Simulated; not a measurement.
# HfB4C: a trial structure relaxed, part 2 of 3

The task: take a trial cell of HfB4C to zero force and stress.

DFT PBE, scalar-relativistic, plane waves, PAW.

### Step 3. Rough relaxation on the coarse mesh

input.yaml, as its differences from that of step 2:

```diff
@@ -25 +25,6 @@
   eigenvalues: true
+relax:
+  adjacent_minimum: "off"
+  f_tol: 0.04
+  max_steps: 70
+  cell: { stress_tol: 0.4 }
```

Command:

```bash
dft run input.yaml --threads 1 --pin off --max-ram 2560MiB --backend cpu --events-out ev --progress --plain --runs-dir out
```

The program printed:

```text
Warning: RAYON_NUM_THREADS=1 ignored (pool sized by the plan → 1); use --threads N
Engine: dft, x86_64-unknown-linux-gnu
Pseudopotentials: kind: paw
Pseudopotential: Hf, paw, valence charge 26, recommended cutoff 420 eV (normal), Hf.paw
Pseudopotential: B, paw, valence charge 3, recommended cutoff 420 eV (normal), B.paw
Pseudopotential: C, paw, valence charge 4, recommended cutoff 420 eV (normal), C.paw
Functional definition: PBE
  parameter kappa = 0.804
  parameter beta = 0.06672455060314922
  exchange = pbe_x(kappa = kappa, mu = beta*pi^2/3)
  correlation = pbe_c(beta = beta)
Crystal: 6 atoms, lattice volume = 61.312 Å³
Basis set: ecut = 420 eV, 1243 PW (Γ), exchange–correlation on 60×60×60 points (8 copies of the dense FFT grid, shifted against one another)
Bands: 27, of which v1, the nominal top of the filled ones, is band 21 counted from 1 (20 counted from 0)
Symmetry: 24 space group operations
Space group: F-43m (ITA 216), of the structure as read, at distance tolerance 3.9e-5 Å
k-points: 16 of 216 (time reversal used)
Non-local potential: Hf, projectors of the file, l = 0: 3, l = 1: 2, l = 2: 2, l = 3: 3
Non-local potential: B, projectors of the file, l = 0: 2, l = 1: 2, l = 2: 1
Non-local potential: C, projectors of the file, l = 0: 2, l = 1: 2, l = 2: 1
PAW form: soft (Blöchl's): semilocal exchange-correlation on the pseudo side does not see the compensation charge
PAW one-centre angular grid: Hf, 590 points (default); XC on 64 Gauss nodes
PAW one-centre angular grid: B, 110 points (default); XC on 64 Gauss nodes
PAW one-centre angular grid: C, 110 points (default); XC on 64 Gauss nodes
Initial density: superposition of atomic densities (neutral atoms: chi_scale 0, normalization atom), corrected by the library's trained network
Initial wavefunctions: pseudopotential atomic-orbital guess
Functional: x = pbe(κ = 0.804, μ = 0.2195149727645171), c = pbe(β = 0.06672455060314922)
SCF iter   1: F=—  HF=-16588.050051 eV  |F-HF|=—  |Δ(HF+E_count)|=         —  Δρ=9.04e-3  dr2=8.00e-2  ethr=1.77e-3  ⟨swp⟩=3.9  Hψ=1489  notcnv=0
preconditioner: auto → Kerker (q_TF=auto, 2.562 Å⁻¹)  [metal: Δε(μ)=0.086 eV  Ē_g=13.728 eV  σ=0.100 eV  W_gap=0.41  n_scr=14 (ndim 8)  ℏωp=30.0 eV  f_vac=0.000  D(μ)=1.65/eV (n_scr^D=14)]
SCF iter   2: F=—  HF=-16588.039913 eV  |F-HF|=—  |Δ(HF+E_count)|=   1.01e-2  Δρ=5.02e-3  dr2=2.47e-2  ethr=1.90e-4  ⟨swp⟩=1.0  Hψ=560  notcnv=0
preconditioner: auto → none  [insulator: Δε(μ)=0.111 eV  Ē_g=13.721 eV  σ=0.100 eV  W_gap=0.52  n_scr=14 (ndim 8)  ℏωp=30.0 eV  f_vac=0.000  D(μ)=1.71/eV (n_scr^D=14)  ε∞_Penn≈5.8]
SCF iter   3: F=—  HF=-16588.035519 eV  |F-HF|=—  |Δ(HF+E_count)|=   4.39e-3  Δρ=3.65e-4  dr2=5.74e-5  ethr=5.88e-5  ⟨swp⟩=2.0  Hψ=530  notcnv=0
SCF iter   4: F=—  HF=-16588.035466 eV  |F-HF|=—  |Δ(HF+E_count)|=   5.28e-5  Δρ=1.79e-4  dr2=1.32e-5  ethr=1.37e-7  ⟨swp⟩=2.1  Hψ=753  notcnv=0
SCF iter   5: F=—  HF=-16588.035466 eV  |F-HF|=—  |Δ(HF+E_count)|=   3.54e-7  Δρ=6.60e-5  dr2=4.43e-6  ethr=3.15e-8  ⟨swp⟩=2.0  Hψ=757  notcnv=0
SCF iter   6: F=—  HF=-16588.035465 eV  |F-HF|=—  |Δ(HF+E_count)|=   6.58e-7  Δρ=1.90e-5  dr2=2.89e-7  ethr=1.05e-8  ⟨swp⟩=2.1  Hψ=541  notcnv=0
SCF iter   7: F=-16588.035465 eV  HF=-16588.035465 eV  |F-HF|=2.76e-10  |Δ(HF+E_count)|=   2.48e-8  Δρ=2.70e-6  dr2=3.35e-9  ethr=2.38e-10  ⟨swp⟩=7.7  Hψ=1666  notcnv=0
SCF 1 converged in 7 iterations: F = -16588.035465 eV  dr2 = 3.35e-9
relax step   1: F+E_penalty+E_count = -16588.03546490 eV  Δ(F+E_penalty+E_count) = +0.000e0 eV  max|allowed force component| = 1.528e-1 eV/Å  Δτ_max = 0.0000 Å  P = -28.479 GPa  Ω = 61.312 Å³  (7 SCF iters, dr2 threshold 1.00e-7 eV, accepted)
Crystal: 6 atoms, lattice volume = 52.974 Å³
Basis set: ecut = 420 eV, 1037 PW (Γ), exchange–correlation on 60×60×60 points (8 copies of the dense FFT grid, shifted against one another)
Initial density: handed on by an earlier stage of this run
Initial wavefunctions: those handed on with the density
iter 1 solved again at ethr=4.37e-4 eV; its pass at ethr=3.10e-3 eV (dr2=1.83e-1 eV) is discarded
SCF iter   1: F=—  HF=-16589.136079 eV  |F-HF|=—  |Δ(HF+E_count)|=         —  Δρ=1.33e-2  dr2=1.83e-1  ethr=4.37e-4  ⟨swp⟩=1.0  Hψ=2394  notcnv=0
preconditioner: auto → none  [insulator: Δε(μ)=0.125 eV  Ē_g=14.187 eV  σ=0.100 eV  W_gap=0.53  n_scr=14 (ndim 8)  ℏωp=32.3 eV  f_vac=0.000  D(μ)=1.29/eV (n_scr^D=8)  ε∞_Penn≈6.2]
SCF iter   2: F=—  HF=-16589.100346 eV  |F-HF|=—  |Δ(HF+E_count)|=   3.57e-2  Δρ=4.79e-3  dr2=1.99e-2  ethr=4.35e-4  ⟨swp⟩=2.0  Hψ=497  notcnv=0
SCF iter   3: F=—  HF=-16589.096021 eV  |F-HF|=—  |Δ(HF+E_count)|=   4.32e-3  Δρ=1.06e-3  dr2=9.93e-4  ethr=4.73e-5  ⟨swp⟩=2.4  Hψ=622  notcnv=0
SCF iter   4: F=—  HF=-16589.095748 eV  |F-HF|=—  |Δ(HF+E_count)|=   2.73e-4  Δρ=3.31e-4  dr2=2.77e-5  ethr=2.37e-6  ⟨swp⟩=2.0  Hψ=709  notcnv=0
SCF iter   5: F=—  HF=-16589.095738 eV  |F-HF|=—  |Δ(HF+E_count)|=   1.03e-5  Δρ=1.38e-4  dr2=4.95e-6  ethr=6.60e-8  ⟨swp⟩=2.0  Hψ=767  notcnv=0
SCF iter   6: F=-16589.095738 eV  HF=-16589.095738 eV  |F-HF|=4.52e-8  |Δ(HF+E_count)|=   6.20e-8  Δρ=2.44e-5  dr2=1.55e-7  ethr=1.43e-9  ⟨swp⟩=4.2  Hψ=2040  notcnv=0
SCF 2 converged in 6 iterations: F = -16589.095738 eV  dr2 = 1.55e-7
relax step   2: F+E_penalty+E_count = -16589.09573763 eV  Δ(F+E_penalty+E_count) = -1.060e0 eV  max|allowed force component| = 1.834e-1 eV/Å  Δτ_max = 0.0071 Å  P = -8.802 GPa  Ω = 52.974 Å³  energy of the carried Pulay correction = +1.248e-2 eV  (6 SCF iters, dr2 threshold 6.00e-7 eV, accepted)
Crystal: 6 atoms, lattice volume = 49.867 Å³
Basis set: ecut = 420 eV, 941 PW (Γ), exchange–correlation on 60×60×60 points (8 copies of the dense FFT grid, shifted against one another)
iter 1 solved again at ethr=9.64e-5 eV; its pass at ethr=3.10e-3 eV (dr2=4.05e-2 eV) is discarded
SCF iter   1: F=—  HF=-16589.186436 eV  |F-HF|=—  |Δ(HF+E_count)|=         —  Δρ=6.82e-3  dr2=4.05e-2  ethr=9.64e-5  ⟨swp⟩=1.1  Hψ=2340  notcnv=0
preconditioner: auto → Kerker (q_TF=auto, 2.651 Å⁻¹)  [metal: Δε(μ)=0.071 eV  Ē_g=14.339 eV  σ=0.100 eV  W_gap=0.35  n_scr=14 (ndim 8)  ℏωp=33.3 eV  f_vac=0.000  D(μ)=1.36/eV (n_scr^D=14)]
SCF iter   2: F=—  HF=-16589.180229 eV  |F-HF|=—  |Δ(HF+E_count)|=   6.21e-3  Δρ=3.98e-3  dr2=1.45e-2  ethr=9.64e-5  ⟨swp⟩=1.0  Hψ=432  notcnv=0
SCF iter   3: F=—  HF=-16589.176886 eV  |F-HF|=—  |Δ(HF+E_count)|=   3.34e-3  Δρ=5.94e-4  dr2=1.52e-4  ethr=3.46e-5  ⟨swp⟩=2.1  Hψ=543  notcnv=0
SCF iter   4: F=—  HF=-16589.176675 eV  |F-HF|=—  |Δ(HF+E_count)|=   2.12e-4  Δρ=3.91e-4  dr2=6.13e-5  ethr=3.63e-7  ⟨swp⟩=2.0  Hψ=769  notcnv=0
SCF iter   5: F=—  HF=-16589.176652 eV  |F-HF|=—  |Δ(HF+E_count)|=   2.26e-5  Δρ=1.05e-4  dr2=4.57e-6  ethr=1.46e-7  ⟨swp⟩=2.2  Hψ=766  notcnv=0
SCF iter   6: F=-16589.176650 eV  HF=-16589.176650 eV  |F-HF|=1.26e-7  |Δ(HF+E_count)|=   2.06e-6  Δρ=1.66e-5  dr2=1.68e-7  ethr=1.43e-9  ⟨swp⟩=5.7  Hψ=1949  notcnv=0
SCF 3 converged in 6 iterations: F = -16589.176650 eV  dr2 = 1.68e-7
relax step   3: F+E_penalty+E_count = -16589.17665004 eV  Δ(F+E_penalty+E_count) = -8.091e-2 eV  max|allowed force component| = 1.683e-1 eV/Å  Δτ_max = 0.0169 Å  P = +3.679 GPa  Ω = 49.867 Å³  energy of the carried Pulay correction = +1.761e-2 eV  (6 SCF iters, dr2 threshold 6.00e-7 eV, accepted)
Crystal: 6 atoms, lattice volume = 50.541 Å³
Basis set: ecut = 420 eV, 965 PW (Γ), exchange–correlation on 60×60×60 points (8 copies of the dense FFT grid, shifted against one another)
iter 1 solved again at ethr=3.94e-5 eV; its pass at ethr=3.10e-3 eV (dr2=1.65e-2 eV) is discarded
SCF iter   1: F=—  HF=-16589.209970 eV  |F-HF|=—  |Δ(HF+E_count)|=         —  Δρ=3.84e-3  dr2=1.64e-2  ethr=3.94e-5  ⟨swp⟩=1.4  Hψ=1929  notcnv=0
preconditioner: auto → Kerker (q_TF=auto, 2.645 Å⁻¹)  [metal: Δε(μ)=0.068 eV  Ē_g=14.279 eV  σ=0.100 eV  W_gap=0.34  n_scr=14 (ndim 8)  ℏωp=33.0 eV  f_vac=0.000  D(μ)=1.68/eV (n_scr^D=14)]
SCF iter   2: F=—  HF=-16589.206566 eV  |F-HF|=—  |Δ(HF+E_count)|=   3.40e-3  Δρ=2.26e-3  dr2=5.84e-3  ethr=3.90e-5  ⟨swp⟩=1.0  Hψ=432  notcnv=0
SCF iter   3: F=—  HF=-16589.204567 eV  |F-HF|=—  |Δ(HF+E_count)|=   2.00e-3  Δρ=2.59e-4  dr2=2.68e-5  ethr=1.39e-5  ⟨swp⟩=2.0  Hψ=560  notcnv=0
SCF iter   4: F=—  HF=-16589.204559 eV  |F-HF|=—  |Δ(HF+E_count)|=   7.65e-6  Δρ=1.72e-4  dr2=1.23e-5  ethr=6.38e-8  ⟨swp⟩=2.0  Hψ=770  notcnv=0
SCF iter   5: F=—  HF=-16589.204548 eV  |F-HF|=—  |Δ(HF+E_count)|=   1.07e-5  Δρ=4.88e-5  dr2=8.72e-7  ethr=2.92e-8  ⟨swp⟩=2.0  Hψ=751  notcnv=0
SCF iter   6: F=-16589.204548 eV  HF=-16589.204548 eV  |F-HF|=5.46e-11  |Δ(HF+E_count)|=   2.02e-7  Δρ=7.15e-6  dr2=3.12e-8  ethr=1.43e-9  ⟨swp⟩=5.2  Hψ=1781  notcnv=0
SCF 4 converged in 6 iterations: F = -16589.204548 eV  dr2 = 3.12e-8
relax step   4: F+E_penalty+E_count = -16589.20454818 eV  Δ(F+E_penalty+E_count) = -2.790e-2 eV  max|allowed force component| = 1.486e-1 eV/Å  Δτ_max = 0.0193 Å  P = +0.887 GPa  Ω = 50.541 Å³  energy of the carried Pulay correction = +1.647e-2 eV  (6 SCF iters, dr2 threshold 6.00e-7 eV, accepted)
Crystal: 6 atoms, lattice volume = 51.253 Å³
iter 1 solved again at ethr=8.56e-4 eV; its pass at ethr=3.10e-3 eV (dr2=3.60e-1 eV) is discarded
SCF iter   1: F=—  HF=-16589.394319 eV  |F-HF|=—  |Δ(HF+E_count)|=         —  Δρ=1.84e-2  dr2=3.75e-1  ethr=8.56e-4  ⟨swp⟩=1.0  Hψ=2302  notcnv=0
preconditioner: auto → none  [insulator: Δε(μ)=0.294 eV  Ē_g=14.208 eV  σ=0.100 eV  W_gap=0.75  n_scr=14 (ndim 8)  ℏωp=32.8 eV  f_vac=0.000  D(μ)=0.90/eV (n_scr^D=0)  ε∞_Penn≈6.3]
SCF iter   2: F=—  HF=-16589.271871 eV  |F-HF|=—  |Δ(HF+E_count)|=   1.22e-1  Δρ=4.25e-3  dr2=1.52e-2  ethr=8.56e-4  ⟨swp⟩=2.4  Hψ=724  notcnv=0
SCF iter   3: F=—  HF=-16589.269217 eV  |F-HF|=—  |Δ(HF+E_count)|=   2.65e-3  Δρ=1.78e-3  dr2=2.14e-3  ethr=3.61e-5  ⟨swp⟩=2.2  Hψ=698  notcnv=0  defer=1
SCF iter   4: F=—  HF=-16589.269024 eV  |F-HF|=—  |Δ(HF+E_count)|=   1.93e-4  Δρ=5.92e-4  dr2=1.69e-4  ethr=5.10e-6  ⟨swp⟩=2.0  Hψ=654  notcnv=0  defer=1
SCF iter   5: F=—  HF=-16589.268908 eV  |F-HF|=—  |Δ(HF+E_count)|=   1.16e-4  Δρ=1.44e-4  dr2=4.04e-6  ethr=4.02e-7  ⟨swp⟩=2.0  Hψ=753  notcnv=0  defer=2
SCF iter   6: F=-16589.268911 eV  HF=-16589.268911 eV  |F-HF|=2.75e-7  |Δ(HF+E_count)|=   3.26e-6  Δρ=2.17e-5  dr2=2.93e-7  ethr=1.43e-9  ⟨swp⟩=7.1  Hψ=2082  notcnv=0
SCF 5 converged in 6 iterations: F = -16589.268911 eV  dr2 = 2.93e-7
relax step   5: F+E_penalty+E_count = -16589.26891111 eV  Δ(F+E_penalty+E_count) = -6.436e-2 eV  max|allowed force component| = 5.982e-2 eV/Å  Δτ_max = 0.0826 Å  P = +0.874 GPa  Ω = 51.253 Å³  energy of the carried Pulay correction = +1.529e-2 eV  (6 SCF iters, dr2 threshold 6.00e-7 eV, accepted)
Crystal: 6 atoms, lattice volume = 51.988 Å³
iter 1 solved again at ethr=5.96e-4 eV; its pass at ethr=3.10e-3 eV (dr2=2.50e-1 eV) is discarded
SCF iter   1: F=—  HF=-16589.303113 eV  |F-HF|=—  |Δ(HF+E_count)|=         —  Δρ=1.51e-2  dr2=2.61e-1  ethr=5.96e-4  ⟨swp⟩=1.1  Hψ=2256  notcnv=0
preconditioner: auto → none  [insulator: Δε(μ)=0.247 eV  Ē_g=14.165 eV  σ=0.100 eV  W_gap=0.74  n_scr=14 (ndim 8)  ℏωp=32.6 eV  f_vac=0.000  D(μ)=1.42/eV (n_scr^D=14)  ε∞_Penn≈6.3]
SCF iter   2: F=—  HF=-16589.222633 eV  |F-HF|=—  |Δ(HF+E_count)|=   8.05e-2  Δρ=3.85e-3  dr2=1.30e-2  ethr=5.96e-4  ⟨swp⟩=2.1  Hψ=711  notcnv=0
SCF iter   3: F=—  HF=-16589.220394 eV  |F-HF|=—  |Δ(HF+E_count)|=   2.24e-3  Δρ=1.56e-3  dr2=1.80e-3  ethr=3.10e-5  ⟨swp⟩=2.1  Hψ=623  notcnv=0  defer=1
SCF iter   4: F=—  HF=-16589.220185 eV  |F-HF|=—  |Δ(HF+E_count)|=   2.09e-4  Δρ=5.37e-4  dr2=1.52e-4  ethr=4.29e-6  ⟨swp⟩=2.6  Hψ=717  notcnv=0  defer=2
SCF iter   5: F=—  HF=-16589.220113 eV  |F-HF|=—  |Δ(HF+E_count)|=   7.19e-5  Δρ=1.35e-4  dr2=3.79e-6  ethr=3.62e-7  ⟨swp⟩=2.0  Hψ=759  notcnv=0  defer=1
SCF iter   6: F=-16589.220115 eV  HF=-16589.220115 eV  |F-HF|=1.55e-7  |Δ(HF+E_count)|=   2.72e-6  Δρ=2.55e-5  dr2=2.58e-7  ethr=1.43e-9  ⟨swp⟩=6.8  Hψ=1977  notcnv=0
SCF 6 converged in 6 iterations: F = -16589.220115 eV  dr2 = 2.58e-7
relax step   6: F+E_penalty+E_count = -16589.22011520 eV  Δ(F+E_penalty+E_count) = +4.880e-2 eV  max|allowed force component| = 3.620e-1 eV/Å  Δτ_max = 0.0629 Å  P = +2.337 GPa  Ω = 51.988 Å³  energy of the carried Pulay correction = +1.408e-2 eV  (6 SCF iters, dr2 threshold 6.00e-7 eV, rejected (line search))
Crystal: 6 atoms, lattice volume = 51.632 Å³
iter 1 solved again at ethr=4.16e-4 eV; its pass at ethr=3.10e-3 eV (dr2=1.75e-1 eV) is discarded
SCF iter   1: F=—  HF=-16589.328038 eV  |F-HF|=—  |Δ(HF+E_count)|=         —  Δρ=1.23e-2  dr2=1.71e-1  ethr=4.16e-4  ⟨swp⟩=1.0  Hψ=2222  notcnv=0
preconditioner: auto → none  [insulator: Δε(μ)=0.144 eV  Ē_g=14.284 eV  σ=0.100 eV  W_gap=0.62  n_scr=14 (ndim 8)  ℏωp=32.7 eV  f_vac=0.000  D(μ)=1.08/eV (n_scr^D=8)  ε∞_Penn≈6.2]
SCF iter   2: F=—  HF=-16589.273808 eV  |F-HF|=—  |Δ(HF+E_count)|=   5.42e-2  Δρ=3.05e-3  dr2=7.96e-3  ethr=4.07e-4  ⟨swp⟩=2.0  Hψ=728  notcnv=0
SCF iter   3: F=—  HF=-16589.272374 eV  |F-HF|=—  |Δ(HF+E_count)|=   1.43e-3  Δρ=1.21e-3  dr2=1.01e-3  ethr=1.90e-5  ⟨swp⟩=2.5  Hψ=679  notcnv=0
SCF iter   4: F=—  HF=-16589.272268 eV  |F-HF|=—  |Δ(HF+E_count)|=   1.06e-4  Δρ=4.80e-4  dr2=1.23e-4  ethr=2.41e-6  ⟨swp⟩=2.4  Hψ=722  notcnv=0
SCF iter   5: F=—  HF=-16589.272204 eV  |F-HF|=—  |Δ(HF+E_count)|=   6.41e-5  Δρ=1.21e-4  dr2=3.69e-6  ethr=2.93e-7  ⟨swp⟩=2.0  Hψ=761  notcnv=0  defer=1
SCF iter   6: F=—  HF=-16589.272208 eV  |F-HF|=—  |Δ(HF+E_count)|=   3.75e-6  Δρ=1.70e-5  dr2=1.27e-7  ethr=8.78e-9  ⟨swp⟩=2.6  Hψ=796  notcnv=0  defer=1
SCF iter   7: F=-16589.272208 eV  HF=-16589.272208 eV  |F-HF|=1.75e-10  |Δ(HF+E_count)|=   2.45e-9  Δρ=3.07e-6  dr2=1.99e-9  ethr=9.14e-12  ⟨swp⟩=4.8  Hψ=2120  notcnv=0
SCF 7 converged in 7 iterations: F = -16589.272208 eV  dr2 = 1.99e-9
relax step   7: F+E_penalty+E_count = -16589.27220773 eV  Δ(F+E_penalty+E_count) = -3.297e-3 eV  max|allowed force component| = 1.739e-2 eV/Å  Δτ_max = 0.0116 Å  P = -0.066 GPa  Ω = 51.632 Å³  energy of the carried Pulay correction = +1.466e-2 eV  (7 SCF iters, accepted)
Initial wavefunctions: pseudopotential atomic-orbital guess (no wavefunctions were taken with the density)
iter 1 solved again at ethr=2.51e-8 eV; its pass at ethr=3.10e-3 eV (dr2=1.05e-5 eV) is discarded
SCF iter   1: F=—  HF=-16589.264951 eV  |F-HF|=—  |Δ(HF+E_count)|=         —  Δρ=3.15e-4  dr2=6.96e-6  ethr=2.51e-8  ⟨swp⟩=3.1  Hψ=2741  notcnv=0
preconditioner: auto → none  [insulator: Δε(μ)=0.243 eV  Ē_g=14.236 eV  σ=0.100 eV  W_gap=0.75  n_scr=14 (ndim 8)  ℏωp=32.7 eV  f_vac=0.000  D(μ)=0.91/eV (n_scr^D=0)  ε∞_Penn≈6.3]
SCF iter   2: F=—  HF=-16589.264963 eV  |F-HF|=—  |Δ(HF+E_count)|=   1.19e-5  Δρ=1.74e-4  dr2=3.75e-6  ethr=1.66e-8  ⟨swp⟩=2.0  Hψ=768  notcnv=0
SCF iter   3: F=—  HF=-16589.264969 eV  |F-HF|=—  |Δ(HF+E_count)|=   6.51e-6  Δρ=8.88e-5  dr2=5.09e-7  ethr=8.94e-9  ⟨swp⟩=2.0  Hψ=761  notcnv=0
SCF iter   4: F=—  HF=-16589.264971 eV  |F-HF|=—  |Δ(HF+E_count)|=   1.91e-6  Δρ=3.40e-5  dr2=7.45e-8  ethr=1.21e-9  ⟨swp⟩=2.0  Hψ=702  notcnv=0
iter 5 did not close the SCF: its close was put off for the readings that it lacked (scf_convergence_deferred on its scf_iter line)
SCF iter   5: F=-16589.264971 eV  HF=-16589.264971 eV  |F-HF|=1.21e-8  |Δ(HF+E_count)|=   3.19e-7  Δρ=6.64e-6  dr2=3.10e-9  ethr=1.77e-10  ⟨swp⟩=2.0  Hψ=704  notcnv=0
SCF iter   6: F=-16589.264971 eV  HF=-16589.264971 eV  |F-HF|=8.37e-11  |Δ(HF+E_count)|=   1.29e-8  Δρ=6.77e-7  dr2=6.61e-11  ethr=7.37e-12  ⟨swp⟩=2.7  Hψ=1646  notcnv=0
SCF 8 converged in 6 iterations: F = -16589.264971 eV  dr2 = 6.61e-11
relax step   8: F+E_penalty+E_count = -16589.26497148 eV  Δ(F+E_penalty+E_count) = +7.236e-3 eV  max|allowed force component| = 1.673e-2 eV/Å  Δτ_max = 0.0000 Å  P = -0.268 GPa  Ω = 51.632 Å³  stress off target by 2.68e-1 GPa  SCF on the basis re-selected at this cell (its energy is not comparable with the rows above)  (6 SCF iters)
basis re-selected at this cell: Δ(F+E_penalty+E_count) = +7.236e-3 eV, ΔP = -0.202 GPa vs the last step (what re-selecting the basis moved, of the pressure what is left beyond the Pulay correction that the steps carried, after the strain that the cell walked since its last selection, with what the two solves' SCF thresholds leave and, on support functions, any second-order correction that the steps lacked; it is no measure of the basis error at this ecutwfc). This SCF's stress stands 2.68e-1 GPa from its target on what of the cell is left free (relax.cell.stress_tol is 4.00e-1 GPa) and its largest allowed force component is 1.67e-2 eV/Å (relax.f_tol is 4.00e-2 eV/Å): within both
SCF converged after 6 iterations
Free energy (F): -16589.264971 eV
Harris-Foulkes:  -16589.264971 eV  (|F-HF|=8.37e-11)
Internal energy: -16589.260422 eV  (E = F + TS)
E sigma→0 (E₀):  -16589.262697 eV
Entropy (-TS):   -0.004549 eV (-0.758 meV/atom)
Fermi energy:    15.611884 eV
--- Per-component energies (eV) ---
  E_band       = 98.098653
  E_kinetic    = 693.884411
  E_local      = -6064.298551  (includes V_loc(G=0)·N_el)
  E_nonlocal   = -1168.277126
  E_hartree    = 2854.468912
  E_xc         = -475.168126
  E_vxc        = -476.766757  (∫ρ·V_xc dr)
  E_paw        = -7340.493444  (= ΣΔE_a)
  E_vpaw       = 1404.618639  (= ΣTr[D̂ρ^β])
  E_aug_tail   = -0.000010  (compensation charges beyond the density's cutoff)
  E_ewald      = -5089.376489
  E_smearing   = -0.004549  (= −TS)
  E_closure    = 0.000000  (closes the sum)
  Σ components = -16589.264971   (vs F -16589.264971, Δ=0.00e0)
--- Forces (eV/Å), atoms counted from 1 ---
  atom   1  Hf     0.00000000    -0.00000000    -0.00000000
  atom   2  B      0.01672989    -0.01672989    -0.01672989
  atom   3  B      0.01672989     0.01672989     0.01672989
  atom   4  B     -0.01672989     0.01672989    -0.01672989
  atom   5  B     -0.01672989    -0.01672989     0.01672989
  atom   6  C      0.00000000    -0.00000000    -0.00000000
  max |Σ_I F_I| component: 7.09e-16 eV/Å
--- Stress (GPa, compression-positive) ---
       -0.268197      -0.000000      -0.000000
       -0.000000      -0.268197      -0.000000
       -0.000000      -0.000000      -0.268197
  P = ⅓ Tr σ = -0.2682 GPa (-2.682 kbar)
--- Band table (eV; the first three rows and the last of 16) ---
  k-point 0: bands = ["-45.0106", "-13.8451", "-13.8451", "-13.8451", "0.5845", "4.9488", "4.9883", "4.9883", "4.9883", "5.0158", "5.0158", "5.0158", "8.1918", "9.3478", "9.8100", "9.8100", "9.8100", "12.4807", "12.4807", "13.0091", "13.0091", "13.0091", "17.3725", "17.3725", "17.3725", "24.0266", "24.0266"]
  k-point 1: bands = ["-45.0102", "-13.8699", "-13.8487", "-13.8487", "0.9168", "4.9531", "4.9766", "4.9925", "4.9925", "5.0110", "5.0110", "5.0161", "7.1674", "8.3967", "9.7011", "9.7011", "11.0990", "12.0017", "12.0017", "14.0891", "14.0891", "14.4696", "16.4951", "17.4513", "17.4513", "23.1523", "23.1523"]
  k-point 2: bands = ["-45.0095", "-13.9187", "-13.8558", "-13.8558", "1.8241", "4.8832", "4.9705", "4.9978", "4.9978", "5.0054", "5.0054", "5.0167", "5.3882", "8.0233", "9.3612", "9.3612", "12.0865", "12.3421", "12.3421", "14.8869", "14.8869", "15.2783", "17.8725", "17.8725", "17.8767", "22.0076", "22.0970"]
  k-point 15: bands = ["-45.0087", "-13.9240", "-13.8954", "-13.8819", "3.3669", "4.2219", "4.9918", "4.9954", "5.0001", "5.0011", "5.0013", "5.0146", "5.0152", "6.5722", "7.7823", "10.3141", "11.9600", "13.1231", "13.9329", "15.5634", "15.9509", "16.2435", "17.5621", "17.7126", "19.9526", "20.6708", "20.9624"]
--- Relaxed structure (7 steps of the walk, 6 accepted, 1 SCFs on fresh bases) ---
  F+E_penalty+E_count = -16589.26497148 eV   max|allowed force component| = 1.673e-2 eV/Å   (the final SCF, on the basis selected at the relaxed cell)
  cell:  # Å, volume = 51.6319 Å³
    - [3.159130660395266e-33, 2.9554892199986846, 2.9554892199986846]
    - [2.9554892199986846, -5.0890028178544696e-33, 2.9554892199986846]
    - [2.9554892199986846, 2.9554892199986846, 6.171769374844783e-33]
  atoms:
    - { symbol: Hf, position: [1.4712686126791402e-17, 1.7576439746935524e-17, 1.683740655464026e-17] }
    - { symbol: B, position: [0.8348388172348733, 0.3883870609217089, 0.38838706092170894] }
    - { symbol: B, position: [0.3883870609217089, 0.3883870609217089, 0.3883870609217089] }
    - { symbol: B, position: [0.3883870609217089, 0.8348388172348733, 0.38838706092170894] }
    - { symbol: B, position: [0.3883870609217089, 0.3883870609217089, 0.8348388172348733] }
    - { symbol: C, position: [0.75, 0.75, 0.75] }
```

Run time: 33 s. Hardware: 1 thread of Intel Xeon at 2.70GHz, shared host; peak memory 0.39 GiB.

Relaxation path:

```
step  energy from step 1 (eV/cell)  largest force component (eV/Å)  pressure (GPa)  volume (Å³)
   1                        0.0000                          0.1528          -28.48        61.31
   2                       -1.0603                          0.1834           -8.80        52.97
   3                       -1.1412                          0.1683            3.68        49.87
   4                       -1.1691                          0.1486            0.89        50.54
   5                       -1.2334                          0.0598            0.87        51.25
   6                       -1.1846                          0.3620            2.34        51.99
   7                       -1.2367                          0.0174           -0.07        51.63
   8                       -1.2295                          0.0167           -0.27        51.63
```

Step 1 is the start. Step 8 repeats the geometry before it on a plane-wave basis chosen anew for that cell, so its energy need not be comparable with the rows above. Step 6 was tried and not accepted.

Lengths and angles in the start's conventional setting:

|  | before | after | change |
| --- | --- | --- | --- |
| a (Å) | 6.259 | 5.911 | -5.6 % |
| b (Å) | 6.259 | 5.911 | -5.6 % |
| c (Å) | 6.259 | 5.911 | -5.6 % |
| volume (Å³/atom) | 10.22 | 8.61 | -15.8 % |
| shortest distance (Å) | 2.201 | 1.866 | -15.2 % |
| space group (0.01 Å) | F-43m | F-43m | same |

Forces and stress were held to the start's 24 operations: a distortion of lower symmetry was not tested.

(Part 2 of 3 ends here.)
